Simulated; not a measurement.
# HgTe: maximally localised Wannier functions, part 3 of 4

Aim: build maximally localised Wannier functions for HgTe from several sets of trial orbitals, and check spreads and centres, and how well the models interpolate the bands. Plan: PBE, anion s p, 6×6×6; PBE, anion s p, 4×4×4; PBE, anion p, 6×6×6; PBE, all s p, disentangled, 6×6×6; PBE, metal d and anion p, 6×6×6; PBE, metal d, 6×6×6; r2SCAN, anion s p, 6×6×6; r2SCAN, anion p, 6×6×6; r2SCAN, metal d and anion p, 6×6×6 (level, trial orbitals, Wannier mesh).

Plane waves, PAW; no spin-orbit coupling unless a run is so named.

## (6) PBE, metal d and anion p, 6×6×6

input.yaml

```yaml
crystal:
  lattice:
    - [0.0, 3.0204014056, 3.0204014056]
    - [3.0204014056, 0.0, 3.0204014056]
    - [3.0204014056, 3.0204014056, 0.0]
  atoms:
    - { symbol: Hg, position: [0.0, 0.0, 0.0] }
    - { symbol: Te, position: [0.5, 0.5, 0.5] }
kpoints:
  mp_grid: { grid: [6, 6, 6] }
  band_path:
    path:
      - [[0.0, 0.0, 0.0], [0.5, -3.472816891577e-35, 0.5], [0.625, 0.25, 0.625]]
      - [[0.375, 0.375, 0.75], [0.0, 0.0, 0.0], [0.5, 0.5, 0.5], [0.5, 0.25, 0.75], [0.5, -3.472816891577e-35, 0.5]]
    npoints: 10
hamiltonian:
  xc: pbe
scf:
  occupations: { method: fermi_dirac, width: 0.02 }
  n_extra_bands: 6
output:
  forces: false
  stress: false
  eigenvalues: true
  wannier:
    kmesh: [6, 6, 6]
    projections: [{ species: Hg, l: d, shell: 5 }, { species: Te, l: p, shell: 5 }]
    minimise: true
    write_hr: true
    conv_tol: 1.0e-08
    max_iter: 3000
  write_density: true
  write_potential: true
  elf: true
  volumetric_format: npy
```

Launch:

```
dft run input.yaml --threads 4 --pin off --max-ram 3686MiB --backend cpu --events-out ev --progress --plain --runs-dir out
```

The log of the run:

```text
Warning: RAYON_NUM_THREADS=4 ignored (pool sized by the plan → 4); use --threads N
scf.n_extra_bands = 6 over 18 filled bands (N_el = 36.0): the run solves 24 bands
Engine: dft, aarch64-unknown-linux-gnu
Pseudopotentials: kind: paw
Pseudopotential: Hg, paw, valence charge 20, recommended cutoff 420 eV (normal), Hg.paw
Pseudopotential: Te, paw, valence charge 16, recommended cutoff 420 eV (normal), Te.paw
Functional definition: PBE
  parameter kappa = 0.804
  parameter beta = 0.06672455060314922
  exchange = pbe_x(kappa = kappa, mu = beta*pi^2/3)
  correlation = pbe_c(beta = beta)
Crystal: 2 atoms, lattice volume = 55.109 Å³
Basis set: ecut = 420 eV, 1067 PW (Γ)
Bands: 24, of which v1, the nominal top of the filled ones, is band 18 counted from 1 (17 counted from 0)
Symmetry: 48 space group operations
Space group: Fm-3m (ITA 225), of the structure as read, at distance tolerance 3.8e-5 Å
k-points: 16 of 216
Non-local potential: Hg, projectors of the file, l = 0: 3, l = 1: 2, l = 2: 2, l = 3: 1
Non-local potential: Te, projectors of the file, l = 0: 2, l = 1: 2, l = 2: 2, l = 3: 2
PAW form: soft (Blöchl's): semilocal exchange-correlation on the pseudo side does not see the compensation charge
PAW one-centre angular grid: Hg, 590 points (default); XC on 64 Gauss nodes
PAW one-centre angular grid: Te, 590 points (default); XC on 64 Gauss nodes
Initial density: superposition of atomic densities (neutral atoms: chi_scale 0, normalization atom), corrected by the library's trained network
Initial wavefunctions: pseudopotential atomic-orbital guess
Functional: x = pbe(κ = 0.804, μ = 0.2195149727645171), c = pbe(β = 0.06672455060314922)
SCF iter   1: F=—  HF=-20793.464416 eV  |F-HF|=—  |Δ(HF+E_count)|=         —  Δρ=1.62e-3  dr2=2.46e-3  ethr=1.77e-3  ⟨swp⟩=6.5  Hψ=1875  notcnv=0
preconditioner: auto → LDOS  [insulator: Δε(μ)=0.134 eV  Ē_g=12.264 eV  σ=0.020 eV  W_gap=0.59  n_scr=14 (ndim 8)  ℏωp=21.2 eV  f_vac=0.025  D(μ)=2.80/eV (n_scr^D=26)  ε∞_Penn≈4.0  β→1.0]
SCF iter   2: F=—  HF=-20793.463875 eV  |F-HF|=—  |Δ(HF+E_count)|=   5.40e-4  Δρ=1.11e-3  dr2=7.20e-4  ethr=6.83e-6  ⟨swp⟩=2.1  Hψ=745  notcnv=0  defer=22
SCF iter   3: F=—  HF=-20793.463787 eV  |F-HF|=—  |Δ(HF+E_count)|=   8.81e-5  Δρ=4.57e-4  dr2=2.21e-4  ethr=2.00e-6  ⟨swp⟩=2.2  Hψ=496  notcnv=0  defer=22
SCF iter   4: F=—  HF=-20793.463716 eV  |F-HF|=—  |Δ(HF+E_count)|=   7.18e-5  Δρ=1.26e-4  dr2=8.92e-6  ethr=6.15e-7  ⟨swp⟩=2.1  Hψ=506  notcnv=0  defer=22
SCF iter   5: F=—  HF=-20793.463701 eV  |F-HF|=—  |Δ(HF+E_count)|=   1.41e-5  Δρ=2.89e-5  dr2=4.91e-7  ethr=2.48e-8  ⟨swp⟩=2.0  Hψ=571  notcnv=0  defer=22
SCF iter   6: F=-20793.463701 eV  HF=-20793.463701 eV  |F-HF|=1.87e-8  |Δ(HF+E_count)|=   1.31e-7  Δρ=7.57e-6  dr2=3.65e-8  ethr=2.78e-10  ⟨swp⟩=6.9  Hψ=1608  notcnv=0
SCF 1 converged in 6 iterations: F = -20793.463701 eV  dr2 = 3.65e-8
NSCF: frozen V_eff on 62 k-points
NSCF: frozen V_eff on 19 k-points
WARN: eigensolver did not converge (k=16): 1 band(s) unlocked after 20 sweeps at ethr=1.79e-12 eV (storage-precision floor; scheduled 1.00e-12 eV) (lowest unlocked band 23, counted from 0; max residual 2.64e-6 eV among the unlocked bands, 2.64e-6 eV over every band; other slots of this pass that fall short are told together in one closing line; warning suppressed until the next SCF loop or pass starts)
the Wannier pass solved 19 of the 216 points of its mesh, and has the states at the others by symmetry: states obtained by the crystal's operations at points that were solved too leave a residual of 2.95e-13 eV (read by the count's bands and the next), within 4.17e-6 eV
NSCF: frozen V_eff on 19 k-points
the Wannier pass solved 19 of the 216 points of its mesh, and has the states at the others by symmetry: states obtained by the crystal's operations at points that were solved too leave a residual of 3.41e-13 eV (read by the count's bands and the next), within 4.17e-6 eV
SCF converged after 6 iterations
Free energy (F): -20793.463701 eV
Harris-Foulkes:  -20793.463701 eV  (|F-HF|=1.87e-8)
Internal energy: -20793.460431 eV  (E = F + TS)
E sigma→0 (E₀):  -20793.462066 eV
Entropy (-TS):   -0.003270 eV (-1.635 meV/atom)
Fermi energy:    11.747744 eV
--- Per-component energies (eV) ---
  E_band       = -662.915439
  E_kinetic    = 784.314244
  E_local      = -3923.104628  (includes V_loc(G=0)·N_el)
  E_nonlocal   = -238.026589
  E_hartree    = 1950.770970
  E_xc         = -344.979002
  E_vxc        = -366.834882  (∫ρ·V_xc dr)
  E_paw        = -14606.458046  (= ΣΔE_a)
  E_vpaw       = -820.793101  (= ΣTr[D̂ρ^β])
  E_aug_tail   = 0.000718  (compensation charges beyond the density's cutoff)
  E_ewald      = -4415.978099
  E_smearing   = -0.003270  (= −TS)
  E_closure    = 0.000000  (closes the sum)
  Σ components = -20793.463701   (vs F -20793.463701, Δ=0.00e0)
--- Band table (eV; the first three rows and the last of 16) ---
  k-point 0: bands = ["-103.1200", "-51.5681", "-51.5681", "-51.5681", "-25.0960", "-25.0960", "-25.0948", "-25.0948", "-25.0948", "-0.6049", "4.8431", "4.8431", "4.9026", "4.9026", "4.9026", "10.8161", "10.8717", "10.8717", "10.8717", "19.3694", "19.3694", "19.3694", "19.4735", "19.4735"]
  k-point 1: bands = ["-103.1200", "-51.5682", "-51.5681", "-51.5681", "-25.0959", "-25.0959", "-25.0947", "-25.0945", "-25.0945", "-0.3563", "4.7469", "4.7469", "4.8631", "4.9428", "4.9428", "8.4720", "11.1023", "11.1023", "13.0506", "17.2389", "17.9436", "17.9436", "19.2884", "20.0407"]
  k-point 2: bands = ["-103.1200", "-51.5684", "-51.5681", "-51.5681", "-25.0958", "-25.0958", "-25.0944", "-25.0938", "-25.0938", "0.2685", "4.5590", "4.5590", "4.6533", "5.0357", "5.0357", "6.6342", "11.6195", "11.6195", "14.1970", "15.7960", "16.2897", "16.2897", "20.2315", "21.3424"]
  k-point 15: bands = ["-103.1200", "-51.5684", "-51.5683", "-51.5683", "-25.0964", "-25.0951", "-25.0948", "-25.0934", "-25.0927", "0.6127", "4.7064", "4.8044", "4.9921", "5.1647", "5.6784", "7.4050", "7.7185", "8.7183", "12.3418", "17.3967", "17.7196", "19.6802", "21.6755", "23.1055"]
Wannier search: line search 1 of at most 3000: gauge-dependent spread (as the search counts it) 0.7971505 Å², largest recent change 9.7e-2 Å² and fall left 1.1e-4 Å² against conv_tol 1.0e-8 Å², 0 stops escaped
```

It took 2.6 s on 4 threads of Arm Neoverse V2, shared host; peak memory 0.41 GiB.

The eigensolver's warning concerns residuals under 0.0001 eV, too small to move the results.

wannier.win names the bands that the functions span: 11-15, combinations of 16-19 (counted from 1; 18 are filled by count, though the bands overlap). Combinations are drawn from entangled bands, so such a model needn't follow any one band.

The head of wannier.spreads.toml:

```toml
omega_i_ang2 = 14.390675304446972
omega_d_ang2 = 0.000000000000000000000000013316571533664087
omega_od_ang2 = 0.7042666002705172
omega_total_ang2 = 15.094941904717489
least_projectability = 0.6941577512077733
b_vectors_match_mmn = true
n_iter = 34
converged = true
rejected_fitted_steps = 0
```

The functions (centres in Å, on-site energies from the highest level of the last filled band):

| n | x | y | z | spread (Å²) | on-site (eV) | nearest atoms | distance (Å) |
| --- | --- | --- | --- | --- | --- | --- | --- |
| 1 | 0.000 | 0.000 | 0.000 | 1.158 | -6.614 | Hg1 | 0.00 |
| 2 | 0.000 | 0.000 | 0.000 | 0.776 | -6.906 | Hg1 | 0.00 |
| 3 | 0.000 | 0.000 | 0.000 | 0.776 | -6.906 | Hg1 | 0.00 |
| 4 | 0.000 | 0.000 | 0.000 | 1.158 | -6.614 | Hg1 | 0.00 |
| 5 | 0.000 | 0.000 | 0.000 | 0.776 | -6.906 | Hg1 | 0.00 |
| 6 | 3.020 | 3.020 | 3.020 | 3.484 | -3.223 | Te2 | 0.00 |
| 7 | 3.020 | 3.020 | 3.020 | 3.484 | -3.223 | Te2 | 0.00 |
| 8 | 3.020 | 3.020 | 3.020 | 3.484 | -3.223 | Te2 | 0.00 |

The largest hoppings ⟨m, 0|H|n, R⟩, one of each Hermitian pair (signs follow the phases of the functions):

| m | n | R | distance (Å) | t (eV) |
| --- | --- | --- | --- | --- |
| 7 | 7 | 0 1 0 | 4.27 | 0.649 |
| 6 | 6 | 0 1 -1 | 4.27 | 0.648 |
| 8 | 8 | 1 -1 0 | 4.27 | 0.648 |
| 6 | 1 | 0 0 1 | 3.02 | 0.591 |
| 6 | 1 | 1 1 0 | 3.02 | -0.591 |
| 7 | 1 | 1 1 0 | 3.02 | -0.591 |
| 7 | 1 | 0 0 1 | 3.02 | 0.591 |
| 7 | 4 | 1 0 0 | 3.02 | 0.513 |

Interpolated bands at the corners of the path, eV from the highest level of the last filled band:

| point | e1 | e2 | e3 | e4 | e5 | e6 | e7 | e8 |
| --- | --- | --- | --- | --- | --- | --- | --- | --- |
| Γ | -7.09 | -7.09 | -7.03 | -7.03 | -7.03 | -1.07 | -1.07 | -1.07 |
| X | -7.18 | -6.99 | -6.77 | -6.77 | -6.14 | -4.75 | -2.69 | -2.69 |
| U | -7.21 | -7.19 | -6.94 | -6.81 | -6.44 | -4.76 | -4.14 | -1.73 |
| K | -7.21 | -7.19 | -6.94 | -6.81 | -6.44 | -4.76 | -4.14 | -1.73 |
| Γ | -7.09 | -7.09 | -7.03 | -7.03 | -7.03 | -1.07 | -1.07 | -1.07 |
| L | -7.60 | -7.47 | -7.47 | -6.85 | -6.85 | -5.91 | 0.00 | 0.00 |
| W | -7.30 | -7.06 | -7.06 | -6.77 | -6.31 | -3.67 | -3.67 | -3.26 |
| X | -7.18 | -6.99 | -6.77 | -6.77 | -6.14 | -4.75 | -2.69 | -2.69 |

Along the path each interpolated band stays within 0.03, 0.01, 0.01, 0.01, 0.01, 0.74, 0.65, 0.49 eV of the nearest computed level, from the lowest band up.

## (7) PBE, metal d, 6×6×6

Changes to input.yaml since step 6:

```diff
@@ -26,3 +26,3 @@
     kmesh: [6, 6, 6]
-    projections: [{ species: Hg, l: d, shell: 5 }, { species: Te, l: p, shell: 5 }]
+    projections: [{ species: Hg, l: d, shell: 5 }]
     minimise: true
@@ -31,5 +31 @@
     max_iter: 3000
-  write_density: true
-  write_potential: true
-  elf: true
-  volumetric_format: npy
```

Launch:

```
dft run input.yaml --threads 4 --pin off --max-ram 3686MiB --backend cpu --events-out ev --progress --plain --runs-dir out
```

The log of the run:

```text
Warning: RAYON_NUM_THREADS=4 ignored (pool sized by the plan → 4); use --threads N
scf.n_extra_bands = 6 over 18 filled bands (N_el = 36.0): the run solves 24 bands
Engine: dft, aarch64-unknown-linux-gnu
Pseudopotentials: kind: paw
Pseudopotential: Hg, paw, valence charge 20, recommended cutoff 420 eV (normal), Hg.paw
Pseudopotential: Te, paw, valence charge 16, recommended cutoff 420 eV (normal), Te.paw
Functional definition: PBE
  parameter kappa = 0.804
  parameter beta = 0.06672455060314922
  exchange = pbe_x(kappa = kappa, mu = beta*pi^2/3)
  correlation = pbe_c(beta = beta)
Crystal: 2 atoms, lattice volume = 55.109 Å³
Basis set: ecut = 420 eV, 1067 PW (Γ)
Bands: 24, of which v1, the nominal top of the filled ones, is band 18 counted from 1 (17 counted from 0)
Symmetry: 48 space group operations
Space group: Fm-3m (ITA 225), of the structure as read, at distance tolerance 3.8e-5 Å
k-points: 16 of 216
Non-local potential: Hg, projectors of the file, l = 0: 3, l = 1: 2, l = 2: 2, l = 3: 1
Non-local potential: Te, projectors of the file, l = 0: 2, l = 1: 2, l = 2: 2, l = 3: 2
PAW form: soft (Blöchl's): semilocal exchange-correlation on the pseudo side does not see the compensation charge
PAW one-centre angular grid: Hg, 590 points (default); XC on 64 Gauss nodes
PAW one-centre angular grid: Te, 590 points (default); XC on 64 Gauss nodes
Initial density: superposition of atomic densities (neutral atoms: chi_scale 0, normalization atom), corrected by the library's trained network
Initial wavefunctions: pseudopotential atomic-orbital guess
Functional: x = pbe(κ = 0.804, μ = 0.2195149727645171), c = pbe(β = 0.06672455060314922)
SCF iter   1: F=—  HF=-20793.464416 eV  |F-HF|=—  |Δ(HF+E_count)|=         —  Δρ=1.62e-3  dr2=2.46e-3  ethr=1.77e-3  ⟨swp⟩=6.5  Hψ=1875  notcnv=0
preconditioner: auto → LDOS  [insulator: Δε(μ)=0.134 eV  Ē_g=12.264 eV  σ=0.020 eV  W_gap=0.59  n_scr=14 (ndim 8)  ℏωp=21.2 eV  f_vac=0.025  D(μ)=2.80/eV (n_scr^D=26)  ε∞_Penn≈4.0  β→1.0]
SCF iter   2: F=—  HF=-20793.463875 eV  |F-HF|=—  |Δ(HF+E_count)|=   5.40e-4  Δρ=1.11e-3  dr2=7.20e-4  ethr=6.83e-6  ⟨swp⟩=2.1  Hψ=745  notcnv=0  defer=22
SCF iter   3: F=—  HF=-20793.463787 eV  |F-HF|=—  |Δ(HF+E_count)|=   8.81e-5  Δρ=4.57e-4  dr2=2.21e-4  ethr=2.00e-6  ⟨swp⟩=2.2  Hψ=496  notcnv=0  defer=22
SCF iter   4: F=—  HF=-20793.463716 eV  |F-HF|=—  |Δ(HF+E_count)|=   7.18e-5  Δρ=1.26e-4  dr2=8.92e-6  ethr=6.15e-7  ⟨swp⟩=2.1  Hψ=506  notcnv=0  defer=22
SCF iter   5: F=—  HF=-20793.463701 eV  |F-HF|=—  |Δ(HF+E_count)|=   1.41e-5  Δρ=2.89e-5  dr2=4.91e-7  ethr=2.48e-8  ⟨swp⟩=2.0  Hψ=571  notcnv=0  defer=22
SCF iter   6: F=-20793.463701 eV  HF=-20793.463701 eV  |F-HF|=1.87e-8  |Δ(HF+E_count)|=   1.31e-7  Δρ=7.57e-6  dr2=3.65e-8  ethr=2.78e-10  ⟨swp⟩=6.9  Hψ=1608  notcnv=0
SCF 1 converged in 6 iterations: F = -20793.463701 eV  dr2 = 3.65e-8
NSCF: frozen V_eff on 62 k-points
NSCF: frozen V_eff on 19 k-points
WARN: eigensolver did not converge (k=16): 1 band(s) unlocked after 20 sweeps at ethr=1.79e-12 eV (storage-precision floor; scheduled 1.00e-12 eV) (lowest unlocked band 23, counted from 0; max residual 2.64e-6 eV among the unlocked bands, 2.64e-6 eV over every band; other slots of this pass that fall short are told together in one closing line; warning suppressed until the next SCF loop or pass starts)
the Wannier pass solved 19 of the 216 points of its mesh, and has the states at the others by symmetry: states obtained by the crystal's operations at points that were solved too leave a residual of 2.95e-13 eV (read by the count's bands and the next), within 4.17e-6 eV
SCF converged after 6 iterations
Free energy (F): -20793.463701 eV
Harris-Foulkes:  -20793.463701 eV  (|F-HF|=1.87e-8)
Internal energy: -20793.460431 eV  (E = F + TS)
E sigma→0 (E₀):  -20793.462066 eV
Entropy (-TS):   -0.003270 eV (-1.635 meV/atom)
Fermi energy:    11.747744 eV
--- Per-component energies (eV) ---
  E_band       = -662.915439
  E_kinetic    = 784.314244
  E_local      = -3923.104628  (includes V_loc(G=0)·N_el)
  E_nonlocal   = -238.026589
  E_hartree    = 1950.770970
  E_xc         = -344.979002
  E_vxc        = -366.834882  (∫ρ·V_xc dr)
  E_paw        = -14606.458046  (= ΣΔE_a)
  E_vpaw       = -820.793101  (= ΣTr[D̂ρ^β])
  E_aug_tail   = 0.000718  (compensation charges beyond the density's cutoff)
  E_ewald      = -4415.978099
  E_smearing   = -0.003270  (= −TS)
  E_closure    = 0.000000  (closes the sum)
  Σ components = -20793.463701   (vs F -20793.463701, Δ=0.00e0)
--- Band table (eV; the first three rows and the last of 16) ---
  k-point 0: bands = ["-103.1200", "-51.5681", "-51.5681", "-51.5681", "-25.0960", "-25.0960", "-25.0948", "-25.0948", "-25.0948", "-0.6049", "4.8431", "4.8431", "4.9026", "4.9026", "4.9026", "10.8161", "10.8717", "10.8717", "10.8717", "19.3694", "19.3694", "19.3694", "19.4735", "19.4735"]
  k-point 1: bands = ["-103.1200", "-51.5682", "-51.5681", "-51.5681", "-25.0959", "-25.0959", "-25.0947", "-25.0945", "-25.0945", "-0.3563", "4.7469", "4.7469", "4.8631", "4.9428", "4.9428", "8.4720", "11.1023", "11.1023", "13.0506", "17.2389", "17.9436", "17.9436", "19.2884", "20.0407"]
  k-point 2: bands = ["-103.1200", "-51.5684", "-51.5681", "-51.5681", "-25.0958", "-25.0958", "-25.0944", "-25.0938", "-25.0938", "0.2685", "4.5590", "4.5590", "4.6533", "5.0357", "5.0357", "6.6342", "11.6195", "11.6195", "14.1970", "15.7960", "16.2897", "16.2897", "20.2315", "21.3424"]
  k-point 15: bands = ["-103.1200", "-51.5684", "-51.5683", "-51.5683", "-25.0964", "-25.0951", "-25.0948", "-25.0934", "-25.0927", "0.6127", "4.7064", "4.8044", "4.9921", "5.1647", "5.6784", "7.4050", "7.7185", "8.7183", "12.3418", "17.3967", "17.7196", "19.6802", "21.6755", "23.1055"]
Wannier search: line search 1 of at most 3000: gauge-dependent spread (as the search counts it) 0.2816466 Å², largest recent change 2.8e-2 Å² and fall left 1.7e-5 Å² against conv_tol 1.0e-8 Å², 0 stops escaped
```

Wall time 1.6 s (4 threads of Arm Neoverse V2, shared host); peak memory 0.37 GiB.

The eigensolver's warning concerns residuals under 0.0001 eV, too small to move the results.

wannier.win names the bands that the functions span: 11-15 (counted from 1; 18 are filled by count, though the bands overlap).

The head of wannier.spreads.toml:

```toml
omega_i_ang2 = 8.255329248140605
omega_d_ang2 = 0.000000000000000000001314394467750643
omega_od_ang2 = 0.2757515961577442
omega_total_ang2 = 8.53108084429835
least_projectability = 0.687237143016156
b_vectors_match_mmn = true
n_iter = 29
converged = true
rejected_fitted_steps = 1
```

The functions (centres in Å, on-site energies from the highest level of the last filled band):

| n | x | y | z | spread (Å²) | on-site (eV) | nearest atoms | distance (Å) |
| --- | --- | --- | --- | --- | --- | --- | --- |
| 1 | 0.000 | 0.000 | 0.000 | 2.398 | -7.128 | Hg1 | 0.00 |
| 2 | 0.000 | 0.000 | 0.000 | 1.244 | -7.013 | Hg1 | 0.00 |
| 3 | 0.000 | 0.000 | 0.000 | 1.244 | -7.013 | Hg1 | 0.00 |
| 4 | 0.000 | 0.000 | 0.000 | 2.400 | -7.128 | Hg1 | 0.00 |
| 5 | 0.000 | 0.000 | 0.000 | 1.244 | -7.013 | Hg1 | 0.00 |

The largest hoppings ⟨m, 0|H|n, R⟩, one of each Hermitian pair (signs follow the phases of the functions):

| m | n | R | distance (Å) | t (eV) |
| --- | --- | --- | --- | --- |
| 1 | 1 | 1 1 -1 | 6.04 | 0.116 |
| 4 | 4 | 1 -1 -1 | 6.04 | 0.086 |
| 4 | 4 | 1 -1 1 | 6.04 | 0.086 |
| 4 | 4 | 1 -1 0 | 4.27 | -0.070 |
| 4 | 4 | 0 0 1 | 4.27 | -0.070 |
| 4 | 1 | 1 -1 1 | 6.04 | 0.052 |
| 1 | 4 | 1 -1 1 | 6.04 | 0.052 |
| 4 | 1 | 1 -1 -1 | 6.04 | -0.052 |

Interpolated bands at the corners of the path, eV from the highest level of the last filled band:

| point | e1 | e2 | e3 | e4 | e5 |
| --- | --- | --- | --- | --- | --- |
| Γ | -7.09 | -7.09 | -7.03 | -7.03 | -7.03 |
| X | -7.18 | -6.99 | -6.77 | -6.77 | -6.14 |
| U | -7.22 | -7.19 | -6.93 | -6.81 | -6.47 |
| K | -7.22 | -7.19 | -6.93 | -6.81 | -6.47 |
| Γ | -7.09 | -7.09 | -7.03 | -7.03 | -7.03 |
| L | -7.60 | -7.47 | -7.47 | -6.85 | -6.85 |
| W | -7.34 | -7.06 | -7.06 | -6.77 | -6.24 |
| X | -7.18 | -6.99 | -6.77 | -6.77 | -6.14 |

Along the path each interpolated band stays within 0.01, 0.02, 0.01, 0.00, 0.07 eV of the nearest computed level, from the lowest band up.

## (8) r2SCAN, anion s p, 6×6×6

Changes to input.yaml since step 7:

```diff
@@ -16,3 +16,3 @@
 hamiltonian:
-  xc: pbe
+  xc: r2scan
 scf:
@@ -26,3 +26,3 @@
     kmesh: [6, 6, 6]
-    projections: [{ species: Hg, l: d, shell: 5 }]
+    projections: [{ species: Te, l: s, shell: 5 }, { species: Te, l: p, shell: 5 }]
     minimise: true
```

Launch:

```
dft run input.yaml --threads 4 --pin off --max-ram 3686MiB --backend cpu --events-out ev --progress --plain --runs-dir out
```

The log of the run, shortened:

```text
Warning: RAYON_NUM_THREADS=4 ignored (pool sized by the plan → 4); use --threads N
scf.n_extra_bands = 6 over 18 filled bands (N_el = 36.0): the run solves 24 bands
[...]
Pseudopotentials: kind: paw
Pseudopotential: Hg, paw, valence charge 20, recommended cutoff 500 eV (meta_gga), Hg.paw
Pseudopotential: Te, paw, valence charge 16, recommended cutoff 500 eV (meta_gga), Te.paw
Functional definition: r2SCAN
[...]
Crystal: 2 atoms, lattice volume = 55.109 Å³
Basis set: ecut = 500 eV, 1411 PW (Γ), exchange–correlation on 128×128×128 points (64 copies of the dense FFT grid, shifted against one another)
[...]
WARN: eigensolver did not converge (k=12): 1 band(s) unlocked after 20 sweeps at ethr=1.81e-12 eV (storage-precision floor; scheduled 1.00e-12 eV) (lowest unlocked band 23, counted from 0; max residual 9.92e-6 eV among the unlocked bands, 9.92e-6 eV over every band; other slots of this [...]
SCF converged after 7 iterations
Free energy (F): -20822.774760 eV
[...]
E sigma→0 (E₀):  -20822.773062 eV
Entropy (-TS):   -0.003397 eV (-1.698 meV/atom)
Fermi energy:    11.538784 eV
[...]
--- Band table (eV; the first three rows and the last of 16) ---
[... band rows left out ...]
[...]
Wannier search: line search 1 of at most 3000: gauge-dependent spread (as the search counts it) 2.1751632 Å², largest recent change 4.6e-1 Å² and fall left 1.5e-3 Å² against conv_tol 1.0e-8 Å², 0 stops escaped
```

Wall time 4.3 s (4 threads of Arm Neoverse V2, shared host); peak memory 0.5 GiB.

The eigensolver's warning concerns residuals under 0.0001 eV, too small to move the results.

wannier.win names the bands that the functions span: 10, combinations of 16-19 (counted from 1; 18 are filled by count, though the bands overlap). Combinations are drawn from entangled bands, so such a model needn't follow any one band.

The head of wannier.spreads.toml:

```toml
omega_i_ang2 = 14.046937539924627
omega_d_ang2 = 0.010606900975782178
omega_od_ang2 = 1.2561041533561217
omega_total_ang2 = 15.31364859425653
least_projectability = 0.6054759710664299
b_vectors_match_mmn = true
n_iter = 38
converged = true
rejected_fitted_steps = 1
```

The functions (centres in Å, on-site energies from the highest level of the last filled band):

| n | x | y | z | spread (Å²) | on-site (eV) | nearest atoms | distance (Å) |
| --- | --- | --- | --- | --- | --- | --- | --- |
| 1 | 2.724 | 3.316 | 3.316 | 3.828 | -5.101 | Te2 | 0.51 |
| 2 | 3.316 | 2.724 | 3.316 | 3.828 | -5.101 | Te2 | 0.51 |
| 3 | 2.724 | 2.724 | 2.724 | 3.828 | -5.101 | Te2 | 0.51 |
| 4 | 3.316 | 3.316 | 2.724 | 3.828 | -5.101 | Te2 | 0.51 |

Along the path each interpolated band stays within 0.02, 0.83, 0.58, 0.58 eV of the nearest computed level, from the lowest band up.

(Continued in part 4 of 4.)
